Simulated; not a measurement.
# Mg2Ti: one candidate structure, part 2 of 2

Aim: relax Mg2Ti from this start, structure listed in a database for this formula (C2/m, No. 12), and see where it ends.

DFT PBE, scalar-relativistic, plane waves, PAW. Earlier steps stand in the parts before.

### Step 3. Relaxing cell and atoms

input.yaml

```yaml
crystal:
  lattice:
    - [5.773297, -1.480064, 0.0]
    - [5.773297, 1.480064, 0.0]
    - [-1.639419, 0.0, 7.15086]
  atoms:
    - { symbol: Mg, position: [0.858268, 0.858268, 0.976868] }
    - { symbol: Mg, position: [0.470572, 0.470572, 0.688014] }
    - { symbol: Mg, position: [0.529428, 0.529428, 0.311986] }
    - { symbol: Mg, position: [0.141732, 0.141732, 0.023132] }
    - { symbol: Ti, position: [0.201464, 0.201464, 0.619168] }
    - { symbol: Ti, position: [0.798536, 0.798536, 0.380832] }
basis:
  ecutwfc: 420
kpoints:
  mp_grid: { grid: [14, 14, 6] }
hamiltonian:
  xc: pbe
scf:
  occupations: { method: gaussian, width: 0.1 }
output:
  forces: true
  stress: true
  eigenvalues: true
relax:
  adjacent_minimum: "off"
  f_tol: 0.01
  max_steps: 80
  cell: { stress_tol: 0.05 }
```

Command:

```sh
$ dft run input.yaml --threads 1 --pin off --max-ram 2560MiB --backend cpu --events-out ev --progress --plain --runs-dir out
```

The log of the run:

```text
Warning: RAYON_NUM_THREADS=1 ignored (pool sized by the plan → 1); use --threads N
basis.fft_grid_basis auto: the FFT boxes are laid along the combinations [[1, -1, 0], [0, 1, 0], [0, 0, 1]] of the cell's own vectors, 2.960, 5.960 and 7.336 Å long. The dense box has 20×40×50 points. Along the cell's own vectors, as sized, it would have 40×40×50, 2.00 times as many. Of the 4 symmetry operations that the crystal satisfies within crystal.symmetry.tolerance (time reversal apart; of a slab, those that keep its plane) the dense box along the cell's own vectors carries 4, and the one as laid loses 2 of those. basis.fft_grid_basis: typed keeps the cell's own vectors: state it where this run's energies or levels are differenced outside the engine with another run's, or held beside a run that keeps those vectors.
Engine: dft, x86_64-unknown-linux-gnu
Pseudopotentials: kind: paw
Pseudopotential: Mg, paw, valence charge 10, recommended cutoff 420 eV (normal), Mg.paw
Pseudopotential: Ti, paw, valence charge 12, recommended cutoff 420 eV (normal), Ti.paw
Functional definition: PBE
  parameter kappa = 0.804
  parameter beta = 0.06672455060314922
  exchange = pbe_x(kappa = kappa, mu = beta*pi^2/3)
  correlation = pbe_c(beta = beta)
Crystal: 6 atoms, lattice volume = 122.206 Å³
Basis set: ecut = 420 eV, 2359 PW (Γ), FFT grids on a1−a2, a2, a3, exchange–correlation on 40×80×100 points (8 copies of the dense FFT grid, shifted against one another)
Bands: 39, of which v1, the nominal top of the filled ones, is band 32 counted from 1 (31 counted from 0)
Symmetry: 4 space group operations
Space group: C2/m (ITA 12), of the structure as read, at distance tolerance 5.0e-5 Å
k-points: 324 of 1176
Non-local potential: Mg, projectors of the file, l = 0: 3, l = 1: 2, l = 2: 1
Non-local potential: Ti, projectors of the file, l = 0: 3, l = 1: 2, l = 2: 3, l = 3: 1
PAW form: soft (Blöchl's): semilocal exchange-correlation on the pseudo side does not see the compensation charge
PAW one-centre angular grid: Mg, 110 points (default); XC on 64 Gauss nodes
PAW one-centre angular grid: Ti, 590 points (default); XC on 64 Gauss nodes
Initial density: superposition of atomic densities (neutral atoms: chi_scale 0, normalization atom), corrected by the library's trained network
Initial wavefunctions: pseudopotential atomic-orbital guess
Functional: x = pbe(κ = 0.804, μ = 0.2195149727645171), c = pbe(β = 0.06672455060314922)
SCF iter   1: F=—  HF=-12693.773075 eV  |F-HF|=—  |Δ(HF+E_count)|=         —  Δρ=3.90e-3  dr2=3.42e-2  ethr=1.77e-3  ⟨swp⟩=5.7  Hψ=49139  notcnv=0
preconditioner: auto → Kerker (q_TF=auto, 2.449 Å⁻¹)  [metal: Δε(μ)=0.002 eV  Ē_g=3.304 eV  σ=0.100 eV  W_gap=0.01  n_scr=30 (ndim 8)  ℏωp=13.4 eV  f_vac=0.000  D(μ)=5.52/eV (n_scr^D=50)]
SCF iter   2: F=—  HF=-12693.769536 eV  |F-HF|=—  |Δ(HF+E_count)|=   3.54e-3  Δρ=2.25e-3  dr2=1.07e-2  ethr=5.35e-5  ⟨swp⟩=1.3  Hψ=16150  notcnv=0  defer=2
SCF iter   3: F=—  HF=-12693.768089 eV  |F-HF|=—  |Δ(HF+E_count)|=   1.45e-3  Δρ=4.26e-4  dr2=4.37e-4  ethr=1.67e-5  ⟨swp⟩=2.0  Hψ=14635  notcnv=0  defer=2
SCF iter   4: F=—  HF=-12693.768015 eV  |F-HF|=—  |Δ(HF+E_count)|=   7.42e-5  Δρ=1.22e-4  dr2=5.11e-5  ethr=6.82e-7  ⟨swp⟩=2.0  Hψ=14524  notcnv=0  defer=2
SCF iter   5: F=—  HF=-12693.767938 eV  |F-HF|=—  |Δ(HF+E_count)|=   7.71e-5  Δρ=3.12e-5  dr2=1.26e-6  ethr=7.99e-8  ⟨swp⟩=2.1  Hψ=17318  notcnv=0  defer=2
SCF iter   6: F=—  HF=-12693.767937 eV  |F-HF|=—  |Δ(HF+E_count)|=   5.06e-7  Δρ=1.11e-5  dr2=1.51e-7  ethr=1.56e-10  ⟨swp⟩=9.0  Hψ=59984  notcnv=0
SCF iter   7: F=-12693.767937 eV  HF=-12693.767937 eV  |F-HF|=5.41e-9  |Δ(HF+E_count)|=   3.40e-8  Δρ=2.75e-6  dr2=1.25e-8  ethr=1.56e-10  ⟨swp⟩=4.0  Hψ=39473  notcnv=0
SCF 1 converged in 7 iterations: F = -12693.767937 eV  dr2 = 1.25e-8
relax step   1: F+E_penalty+E_count = -12693.76793701 eV  Δ(F+E_penalty+E_count) = +0.000e0 eV  max|allowed force component| = 6.036e-2 eV/Å  Δτ_max = 0.0000 Å  P = +0.368 GPa  Ω = 122.206 Å³  (7 SCF iters, dr2 threshold 1.00e-7 eV, accepted)
Crystal: 6 atoms, lattice volume = 123.255 Å³
Basis set: ecut = 420 eV, 2385 PW (Γ), FFT grids on a1−a2, a2, a3, exchange–correlation on 40×80×100 points (8 copies of the dense FFT grid, shifted against one another)
Initial density: handed on by an earlier stage of this run
Initial wavefunctions: those handed on with the density
iter 1 solved again at ethr=5.61e-6 eV; its pass at ethr=3.10e-3 eV (dr2=3.59e-3 eV) is discarded
SCF iter   1: F=—  HF=-12693.774312 eV  |F-HF|=—  |Δ(HF+E_count)|=         —  Δρ=1.19e-3  dr2=4.64e-3  ethr=5.61e-6  ⟨swp⟩=2.1  Hψ=59550  notcnv=0
preconditioner: auto → Kerker (q_TF=auto, 2.446 Å⁻¹)  [metal: Δε(μ)=0.004 eV  Ē_g=3.302 eV  σ=0.100 eV  W_gap=0.02  n_scr=30 (ndim 8)  ℏωp=13.4 eV  f_vac=0.000  D(μ)=5.65/eV (n_scr^D=50)]
SCF iter   2: F=—  HF=-12693.774022 eV  |F-HF|=—  |Δ(HF+E_count)|=   2.90e-4  Δρ=6.68e-4  dr2=1.65e-3  ethr=5.61e-6  ⟨swp⟩=1.0  Hψ=12639  notcnv=0
SCF iter   3: F=—  HF=-12693.773859 eV  |F-HF|=—  |Δ(HF+E_count)|=   1.64e-4  Δρ=1.32e-4  dr2=5.80e-5  ethr=2.57e-6  ⟨swp⟩=2.0  Hψ=14149  notcnv=0
SCF iter   4: F=—  HF=-12693.773817 eV  |F-HF|=—  |Δ(HF+E_count)|=   4.18e-5  Δρ=3.93e-5  dr2=2.90e-6  ethr=9.06e-8  ⟨swp⟩=2.0  Hψ=15525  notcnv=0
iter 5 did not close the SCF: its close was put off for the readings that it lacked (scf_convergence_deferred on its scf_iter line)
SCF iter   5: F=-12693.773816 eV  HF=-12693.773816 eV  |F-HF|=5.77e-8  |Δ(HF+E_count)|=   4.50e-7  Δρ=9.38e-6  dr2=9.31e-8  ethr=4.53e-9  ⟨swp⟩=2.0  Hψ=16241  notcnv=0
SCF iter   6: F=-12693.773816 eV  HF=-12693.773816 eV  |F-HF|=6.11e-9  |Δ(HF+E_count)|=   2.49e-8  Δρ=2.59e-6  dr2=1.05e-8  ethr=1.45e-10  ⟨swp⟩=3.4  Hψ=46215  notcnv=0
SCF 2 converged in 6 iterations: F = -12693.773816 eV  dr2 = 1.05e-8
relax step   2: F+E_penalty+E_count = -12693.77381634 eV  Δ(F+E_penalty+E_count) = -5.879e-3 eV  max|allowed force component| = 2.062e-2 eV/Å  Δτ_max = 0.0294 Å  P = -0.117 GPa  Ω = 123.255 Å³  energy of the carried Pulay correction = -3.802e-5 eV  (6 SCF iters, dr2 threshold 6.00e-7 eV, accepted)
Crystal: 6 atoms, lattice volume = 123.180 Å³
iter 1 solved again at ethr=5.47e-7 eV; its pass at ethr=3.10e-3 eV (dr2=3.50e-4 eV) is discarded
SCF iter   1: F=—  HF=-12693.775126 eV  |F-HF|=—  |Δ(HF+E_count)|=         —  Δρ=5.32e-4  dr2=3.63e-4  ethr=5.47e-7  ⟨swp⟩=3.0  Hψ=61593  notcnv=0
preconditioner: auto → Kerker (q_TF=auto, 2.446 Å⁻¹)  [metal: Δε(μ)=0.001 eV  Ē_g=3.307 eV  σ=0.100 eV  W_gap=0.00  n_scr=30 (ndim 8)  ℏωp=13.4 eV  f_vac=0.000  D(μ)=5.46/eV (n_scr^D=50)]
SCF iter   2: F=—  HF=-12693.775109 eV  |F-HF|=—  |Δ(HF+E_count)|=   1.67e-5  Δρ=3.23e-4  dr2=1.55e-4  ethr=5.47e-7  ⟨swp⟩=1.0  Hψ=12636  notcnv=0
SCF iter   3: F=—  HF=-12693.775093 eV  |F-HF|=—  |Δ(HF+E_count)|=   1.65e-5  Δρ=5.34e-5  dr2=5.78e-6  ethr=2.42e-7  ⟨swp⟩=2.0  Hψ=14806  notcnv=0
iter 4 did not close the SCF: its close was put off for the readings that it lacked (scf_convergence_deferred on its scf_iter line)
SCF iter   4: F=-12693.775092 eV  HF=-12693.775092 eV  |F-HF|=1.66e-7  |Δ(HF+E_count)|=   8.55e-7  Δρ=1.27e-5  dr2=3.21e-7  ethr=9.03e-9  ⟨swp⟩=2.1  Hψ=14903  notcnv=0
iter 5 did not close the SCF: its close was put off for the readings that it lacked (scf_convergence_deferred on its scf_iter line)
SCF iter   5: F=-12693.775092 eV  HF=-12693.775092 eV  |F-HF|=3.56e-9  |Δ(HF+E_count)|=   4.82e-8  Δρ=2.09e-6  dr2=6.82e-9  ethr=5.01e-10  ⟨swp⟩=2.1  Hψ=17070  notcnv=0
SCF iter   6: F=-12693.775092 eV  HF=-12693.775092 eV  |F-HF|=4.44e-10  |Δ(HF+E_count)|=  3.29e-10  Δρ=7.70e-7  dr2=6.76e-10  ethr=1.07e-11  ⟨swp⟩=2.1  Hψ=37778  notcnv=0
SCF 3 converged in 6 iterations: F = -12693.775092 eV  dr2 = 6.76e-10
relax step   3: F+E_penalty+E_count = -12693.77509183 eV  Δ(F+E_penalty+E_count) = -1.275e-3 eV  max|allowed force component| = 4.974e-3 eV/Å  Δτ_max = 0.0130 Å  P = -0.054 GPa  Ω = 123.180 Å³  energy of the carried Pulay correction = -3.532e-5 eV  (6 SCF iters, dr2 threshold 3.34e-7 eV, accepted)
Crystal: 6 atoms, lattice volume = 123.042 Å³
Basis set: ecut = 420 eV, 2383 PW (Γ), FFT grids on a1−a2, a2, a3, exchange–correlation on 40×80×100 points (8 copies of the dense FFT grid, shifted against one another)
iter 1 solved again at ethr=1.49e-7 eV; its pass at ethr=3.10e-3 eV (dr2=9.54e-5 eV) is discarded
SCF iter   1: F=—  HF=-12693.775160 eV  |F-HF|=—  |Δ(HF+E_count)|=         —  Δρ=1.30e-4  dr2=8.62e-5  ethr=1.49e-7  ⟨swp⟩=2.0  Hψ=53215  notcnv=0
preconditioner: auto → Kerker (q_TF=auto, 2.447 Å⁻¹)  [metal: Δε(μ)=0.001 eV  Ē_g=3.310 eV  σ=0.100 eV  W_gap=0.00  n_scr=30 (ndim 8)  ℏωp=13.4 eV  f_vac=0.000  D(μ)=5.47/eV (n_scr^D=50)]
SCF iter   2: F=—  HF=-12693.775153 eV  |F-HF|=—  |Δ(HF+E_count)|=   7.31e-6  Δρ=7.79e-5  dr2=3.74e-5  ethr=1.35e-7  ⟨swp⟩=1.0  Hψ=12637  notcnv=0
SCF iter   3: F=—  HF=-12693.775146 eV  |F-HF|=—  |Δ(HF+E_count)|=   7.43e-6  Δρ=1.61e-5  dr2=1.03e-6  ethr=5.84e-8  ⟨swp⟩=2.0  Hψ=16993  notcnv=0
SCF iter   4: F=—  HF=-12693.775139 eV  |F-HF|=—  |Δ(HF+E_count)|=   6.68e-6  Δρ=6.24e-6  dr2=7.85e-8  ethr=1.61e-9  ⟨swp⟩=2.0  Hψ=15528  notcnv=0
iter 5 did not close the SCF: its close was put off for the readings that it lacked (scf_convergence_deferred on its scf_iter line)
SCF iter   5: F=-12693.775139 eV  HF=-12693.775139 eV  |F-HF|=3.18e-9  |Δ(HF+E_count)|=   2.21e-8  Δρ=1.81e-6  dr2=5.71e-9  ethr=1.23e-10  ⟨swp⟩=2.0  Hψ=15260  notcnv=0
SCF iter   6: F=-12693.775139 eV  HF=-12693.775139 eV  |F-HF|=3.15e-10  |Δ(HF+E_count)|=   1.85e-9  Δρ=6.24e-7  dr2=4.03e-10  ethr=8.92e-12  ⟨swp⟩=2.4  Hψ=39032  notcnv=0
SCF 4 converged in 6 iterations: F = -12693.775139 eV  dr2 = 4.03e-10
relax step   4: F+E_penalty+E_count = -12693.77513902 eV  Δ(F+E_penalty+E_count) = -4.719e-5 eV  max|allowed force component| = 5.603e-3 eV/Å  Δτ_max = 0.0016 Å  P = +0.007 GPa  Ω = 123.042 Å³  energy of the carried Pulay correction = -3.033e-5 eV  (6 SCF iters, dr2 threshold 1.97e-8 eV, accepted)
Initial wavefunctions: pseudopotential atomic-orbital guess (no wavefunctions were taken with the density)
iter 1 solved again at ethr=2.39e-8 eV; its pass at ethr=3.10e-3 eV (dr2=1.53e-5 eV) is discarded
SCF iter   1: F=—  HF=-12693.775150 eV  |F-HF|=—  |Δ(HF+E_count)|=         —  Δρ=7.22e-5  dr2=1.41e-7  ethr=2.39e-8  ⟨swp⟩=4.1  Hψ=82234  notcnv=0
preconditioner: auto → Kerker (q_TF=auto, 2.447 Å⁻¹)  [metal: Δε(μ)=0.001 eV  Ē_g=3.310 eV  σ=0.100 eV  W_gap=0.01  n_scr=30 (ndim 8)  ℏωp=13.4 eV  f_vac=0.000  D(μ)=5.47/eV (n_scr^D=50)]
SCF iter   2: F=—  HF=-12693.775161 eV  |F-HF|=—  |Δ(HF+E_count)|=   1.04e-5  Δρ=3.66e-5  dr2=3.54e-8  ethr=2.20e-10  ⟨swp⟩=2.0  Hψ=23105  notcnv=0
SCF iter   3: F=—  HF=-12693.775166 eV  |F-HF|=—  |Δ(HF+E_count)|=   5.10e-6  Δρ=1.65e-6  dr2=3.86e-10  ethr=5.53e-11  ⟨swp⟩=2.0  Hψ=14848  notcnv=0
iter 4 did not close the SCF: its close was put off for the readings that it lacked (scf_convergence_deferred on its scf_iter line)
SCF iter   4: F=-12693.775166 eV  HF=-12693.775166 eV  |F-HF|=4.55e-11  |Δ(HF+E_count)|=   8.00e-9  Δρ=2.55e-7  dr2=3.78e-11  ethr=1.00e-12  ⟨swp⟩=2.0  Hψ=21545  notcnv=0
iter 5 did not close the SCF: its close was put off for the readings that it lacked (scf_convergence_deferred on its scf_iter line)
SCF iter   5: F=-12693.775166 eV  HF=-12693.775166 eV  |F-HF|=3.64e-12  |Δ(HF+E_count)|=  5.64e-11  Δρ=6.91e-8  dr2=4.95e-12  ethr=1.00e-12  ⟨swp⟩=1.0  Hψ=12636  notcnv=0
iter 6 did not close the SCF: its close was put off for the readings that it lacked (scf_convergence_deferred on its scf_iter line)
SCF iter   6: F=-12693.775166 eV  HF=-12693.775166 eV  |F-HF|=1.82e-12  |Δ(HF+E_count)|=  1.82e-12  Δρ=1.54e-8  dr2=3.86e-13  ethr=1.00e-12  ⟨swp⟩=1.0  Hψ=12636  notcnv=0
iter 7 did not close the SCF: its close was put off for the readings that it lacked (scf_convergence_deferred on its scf_iter line)
SCF iter   7: F=-12693.775166 eV  HF=-12693.775166 eV  |F-HF|=3.64e-12  |Δ(HF+E_count)|=  1.82e-12  Δρ=5.15e-9  dr2=3.44e-14  ethr=1.00e-12  ⟨swp⟩=1.0  Hψ=12636  notcnv=0
SCF iter   8: F=-12693.775166 eV  HF=-12693.775166 eV  |F-HF|=0.00e0  |Δ(HF+E_count)|=  3.64e-12  Δρ=1.31e-9  dr2=2.70e-15  ethr=1.00e-12  ⟨swp⟩=2.0  Hψ=28734  notcnv=0
SCF 5 converged in 8 iterations: F = -12693.775166 eV  dr2 = 2.70e-15
relax step   5: F+E_penalty+E_count = -12693.77516601 eV  Δ(F+E_penalty+E_count) = -2.699e-5 eV  max|allowed force component| = 5.593e-3 eV/Å  Δτ_max = 0.0000 Å  P = +0.007 GPa  Ω = 123.042 Å³  stress off target by 2.62e-2 GPa  SCF on the basis re-selected at this cell (its energy is not comparable with the rows above)  (8 SCF iters)
basis re-selected at this cell: Δ(F+E_penalty+E_count) = -2.699e-5 eV, ΔP = -0.000 GPa vs the last step (what re-selecting the basis moved, of the pressure what is left beyond the Pulay correction that the steps carried, after the strain that the cell walked since its last selection, with what the two solves' SCF thresholds leave and, on support functions, any second-order correction that the steps lacked; it is no measure of the basis error at this ecutwfc). This SCF's stress stands 2.62e-2 GPa from its target on what of the cell is left free (relax.cell.stress_tol is 5.00e-2 GPa) and its largest allowed force component is 5.59e-3 eV/Å (relax.f_tol is 1.00e-2 eV/Å): within both
SCF converged after 8 iterations
Free energy (F): -12693.775166 eV
Harris-Foulkes:  -12693.775166 eV  (|F-HF|=0.00e0)
Internal energy: -12693.747839 eV  (E = F + TS)
E sigma→0 (E₀):  -12693.761503 eV
Entropy (-TS):   -0.027327 eV (-4.554 meV/atom)
Fermi energy:    7.828560 eV
--- Per-component energies (eV) ---
  E_band       = -1769.914569
  E_kinetic    = 842.998593
  E_local      = -8272.262711  (includes V_loc(G=0)·N_el)
  E_nonlocal   = 400.599479
  E_hartree    = 3050.495893
  E_xc         = -308.271656
  E_vxc        = -390.019800  (∫ρ·V_xc dr)
  E_paw        = -3264.193257  (= ΣΔE_a)
  E_vpaw       = -452.222149  (= ΣTr[D̂ρ^β])
  E_aug_tail   = 0.000231  (compensation charges beyond the density's cutoff)
  E_ewald      = -5143.114411
  E_smearing   = -0.027327  (= −TS)
  E_closure    = -0.000000  (closes the sum)
  Σ components = -12693.775166   (vs F -12693.775166, Δ=0.00e0)
--- Forces (eV/Å), atoms counted from 1 ---
  atom   1  Mg     0.00041157    -0.00000000    -0.00036962
  atom   2  Mg     0.00101774     0.00000000    -0.00435914
  atom   3  Mg    -0.00101774    -0.00000000     0.00435914
  atom   4  Mg    -0.00041157     0.00000000     0.00036962
  atom   5  Ti    -0.00559286    -0.00000000    -0.00307173
  atom   6  Ti     0.00559286     0.00000000     0.00307173
  max |Σ_I F_I| component: 8.67e-19 eV/Å
--- Stress (GPa, compression-positive) ---
        0.020449      -0.000000      -0.011962
       -0.000000      -0.000231       0.000000
       -0.011962       0.000000       0.001099
  P = ⅓ Tr σ = 0.0071 GPa (0.071 kbar)
--- Band table (eV; the first three rows and the last of 324) ---
  k-point 0: bands = ["-67.7327", "-67.7299", "-67.5108", "-67.5095", "-48.9388", "-48.8556", "-34.5083", "-34.4770", "-34.4769", "-34.4721", "-34.4676", "-34.4651", "-34.2831", "-34.2646", "-34.2616", "-34.2602", "-34.2360", "-34.2339", "-25.3340", "-25.2838", "-25.2118", "-25.0054", "-24.9225", "-24.8782", "1.1248", "3.9310", "3.9975", "5.5822", "5.6936", "6.0811", "6.8282", "7.2228", "7.3360", "8.9903", "8.9921", "9.1500", "9.7495", "9.8748", "10.2484"]
  k-point 1: bands = ["-67.7327", "-67.7299", "-67.5108", "-67.5095", "-48.9388", "-48.8556", "-34.5083", "-34.4770", "-34.4769", "-34.4721", "-34.4676", "-34.4651", "-34.2831", "-34.2647", "-34.2617", "-34.2602", "-34.2359", "-34.2339", "-25.3339", "-25.2838", "-25.2118", "-25.0054", "-24.9225", "-24.8782", "1.2060", "3.1716", "4.7421", "5.6037", "5.7967", "6.0330", "6.8087", "7.1755", "7.4942", "8.9278", "9.0427", "9.1510", "9.7488", "9.7516", "10.2396"]
  k-point 2: bands = ["-67.7327", "-67.7299", "-67.5108", "-67.5095", "-48.9388", "-48.8556", "-34.5083", "-34.4770", "-34.4769", "-34.4721", "-34.4676", "-34.4651", "-34.2829", "-34.2648", "-34.2617", "-34.2602", "-34.2359", "-34.2340", "-25.3339", "-25.2838", "-25.2118", "-25.0054", "-24.9226", "-24.8782", "1.4411", "2.4912", "5.1083", "5.6974", "6.0536", "6.2313", "6.8021", "7.0813", "7.5921", "8.8722", "9.0988", "9.1528", "9.4894", "9.7475", "10.0296"]
  k-point 323: bands = ["-67.7322", "-67.7304", "-67.5108", "-67.5095", "-48.9388", "-48.8557", "-34.4999", "-34.4845", "-34.4775", "-34.4715", "-34.4681", "-34.4655", "-34.2828", "-34.2648", "-34.2617", "-34.2602", "-34.2356", "-34.2341", "-25.3341", "-25.2850", "-25.2110", "-25.0054", "-24.9227", "-24.8781", "2.5042", "2.6487", "3.3319", "3.8956", "6.1276", "6.9237", "7.4698", "7.5548", "7.6793", "8.6901", "9.0178", "9.1541", "9.7811", "10.2196", "10.2887"]
--- Relaxed structure (4 steps of the walk, 4 accepted, 1 SCFs on fresh bases) ---
  F+E_penalty+E_count = -12693.77516601 eV   max|allowed force component| = 5.593e-3 eV/Å   (the final SCF, on the basis selected at the relaxed cell)
  cell:  # Å, volume = 123.0423 Å³
    - [5.790970466525635, -1.4708486184451848, 0.00048288733795194685]
    - [5.790970466525635, 1.4708486184451848, 0.00048288733795195097]
    - [-1.6438395515615292, 8.75297502123969e-18, 7.222656090225847]
  atoms:
    - { symbol: Mg, position: [0.8602782608112135, 0.8602782608112135, 0.9824587768707393] }
    - { symbol: Mg, position: [0.4695182888233045, 0.4695182888233045, 0.6851739452429065] }
    - { symbol: Mg, position: [0.5304817111766956, 0.5304817111766956, 0.3148260547570934] }
    - { symbol: Mg, position: [0.13972173918878672, 0.13972173918878672, 0.017541223129260528] }
    - { symbol: Ti, position: [0.20405867005896772, 0.20405867005896772, 0.6219505205258523] }
    - { symbol: Ti, position: [0.7959413299410322, 0.7959413299410322, 0.37804947947414796] }
```

Wall time 7.3 min (1 thread of Intel Xeon Platinum 8259CL at 2.50GHz (Skylake/Cascade Lake), shared host); peak memory 1.2 GiB.

Step by step:

```
step  E - E(step 1) (eV/cell)  largest force component (eV/Å)  pressure (GPa)  volume (Å³)
   1                   0.0000                          0.0604            0.37       122.21
   2                  -0.0059                          0.0206           -0.12       123.26
   3                  -0.0072                          0.0050           -0.05       123.18
   4                  -0.0072                          0.0056            0.01       123.04
   5                  -0.0072                          0.0056            0.01       123.04
```

Step 1 is the start. Step 5 repeats the geometry before it on a plane-wave basis chosen anew for that cell, so its energy need not be comparable with the rows above.

Lengths and angles in the start's conventional setting:

|  | before | after | change |
| --- | --- | --- | --- |
| a (Å) | 11.547 | 11.582 | +0.3 % |
| b (Å) | 2.960 | 2.942 | -0.6 % |
| c (Å) | 7.336 | 7.407 | +1.0 % |
| β (°) | 102.91 | 102.82 | -0.1 % |
| volume (Å³/atom) | 20.37 | 20.51 | +0.7 % |
| shortest distance (Å) | 2.717 | 2.723 | +0.2 % |
| space group (0.01 Å) | C2/m | C2/m | same |

Forces and stress were held to the start's 4 operations: a distortion of lower symmetry was not tested.

### Step 4. Changed: xc_grid 4, preconditioner kerker

input.yaml

```yaml
crystal:
  lattice:
    - [5.7909704665, -1.4708486184, 0.0004828873]
    - [5.7909704665, 1.4708486184, 0.0004828873]
    - [-1.6438395516, 0.0, 7.2226560902]
  atoms:
    - { symbol: Mg, position: [0.8602782608, 0.8602782608, 0.9824587769] }
    - { symbol: Mg, position: [0.4695182888, 0.4695182888, 0.6851739452] }
    - { symbol: Mg, position: [0.5304817112, 0.5304817112, 0.3148260548] }
    - { symbol: Mg, position: [0.1397217392, 0.1397217392, 0.0175412231] }
    - { symbol: Ti, position: [0.2040586701, 0.2040586701, 0.6219505205] }
    - { symbol: Ti, position: [0.7959413299, 0.7959413299, 0.3780494795] }
basis:
  ecutwfc: 420
  xc_grid: 4
kpoints:
  mp_grid: { grid: [14, 14, 6] }
hamiltonian:
  xc: pbe
scf:
  occupations: { method: gaussian, width: 0.1 }
  mixing: { preconditioner: kerker }
output:
  forces: true
  eigenvalues: true
  stress: true
```

Command:

```sh
$ dft run input.yaml --threads 1 --pin off --max-ram 2560MiB --backend cpu --events-out ev --progress --plain --runs-dir out
```

The log of the run (excerpt; [...] marks lines left out):

```text
Warning: RAYON_NUM_THREADS=1 ignored (pool sized by the plan → 1); use --threads N
[...]
[... 4 set-up lines as earlier in the session ...]
[...]
Crystal: 6 atoms, lattice volume = 123.042 Å³
[...]
  atom   3  Mg    -0.00102943    -0.00000000     0.00437336
  atom   4  Mg    -0.00040845     0.00000000     0.00035749
  atom   5  Ti    -0.00563054    -0.00000000    -0.00305072
  atom   6  Ti     0.00563054     0.00000000     0.00305072
[...]
--- Stress (GPa, compression-positive) ---
        0.020432      -0.000000      -0.011974
       -0.000000      -0.000264       0.000000
       -0.011974       0.000000       0.001133
  P = ⅓ Tr σ = 0.0071 GPa (0.071 kbar)
--- Band table (eV; the first three rows and the last of 324) ---
[...]
```

Run time: 79 s. Hardware: 1 thread of Intel Xeon Platinum 8259CL at 2.50GHz (Skylake/Cascade Lake), shared host; peak memory 1.2 GiB.

| run | ending | energy change | pressure (GPa) | gap (eV) | force (eV/Å) | cycles | time |
| --- | --- | --- | --- | --- | --- | --- | --- |
| step 3 | converged | 0 | 0.0 | 0.00 | 0.01 | - | 7.3 min |
| variant | converged | 0.0 meV/atom | 0.0 | 0.00 | 0.01 | 7 | 79 s |

Changing the numerical grids and mixing hardly moves the energy: 0.0 meV/atom.

### Step 5. Results

What follows sums up all 2 parts. Changes of volume or cell count from the first structure of part 1.

Formation energies count from the elements, computed with the same settings in runs not shown here.

| quantity | value |
| --- | --- |
| cell (conventional) | a = 11.582 Å, b = 2.942 Å, c = 7.407 Å, α = 90.00°, β = 102.82°, γ = 90.00° |
| space group | C2/m (No. 12) |
| volume | 20.51 Å³/atom |
| gap on the mesh | none (metal) |
| formation energy from the elements | +0.130 eV/atom |

In words: The space group stayed C2/m, and from the first guess the volume went from 20.37 to 20.51 Å³/atom. The formation energy of +0.13 eV/atom is positive, so the elements lie lower than this structure; another structure of the compound can lie lower.
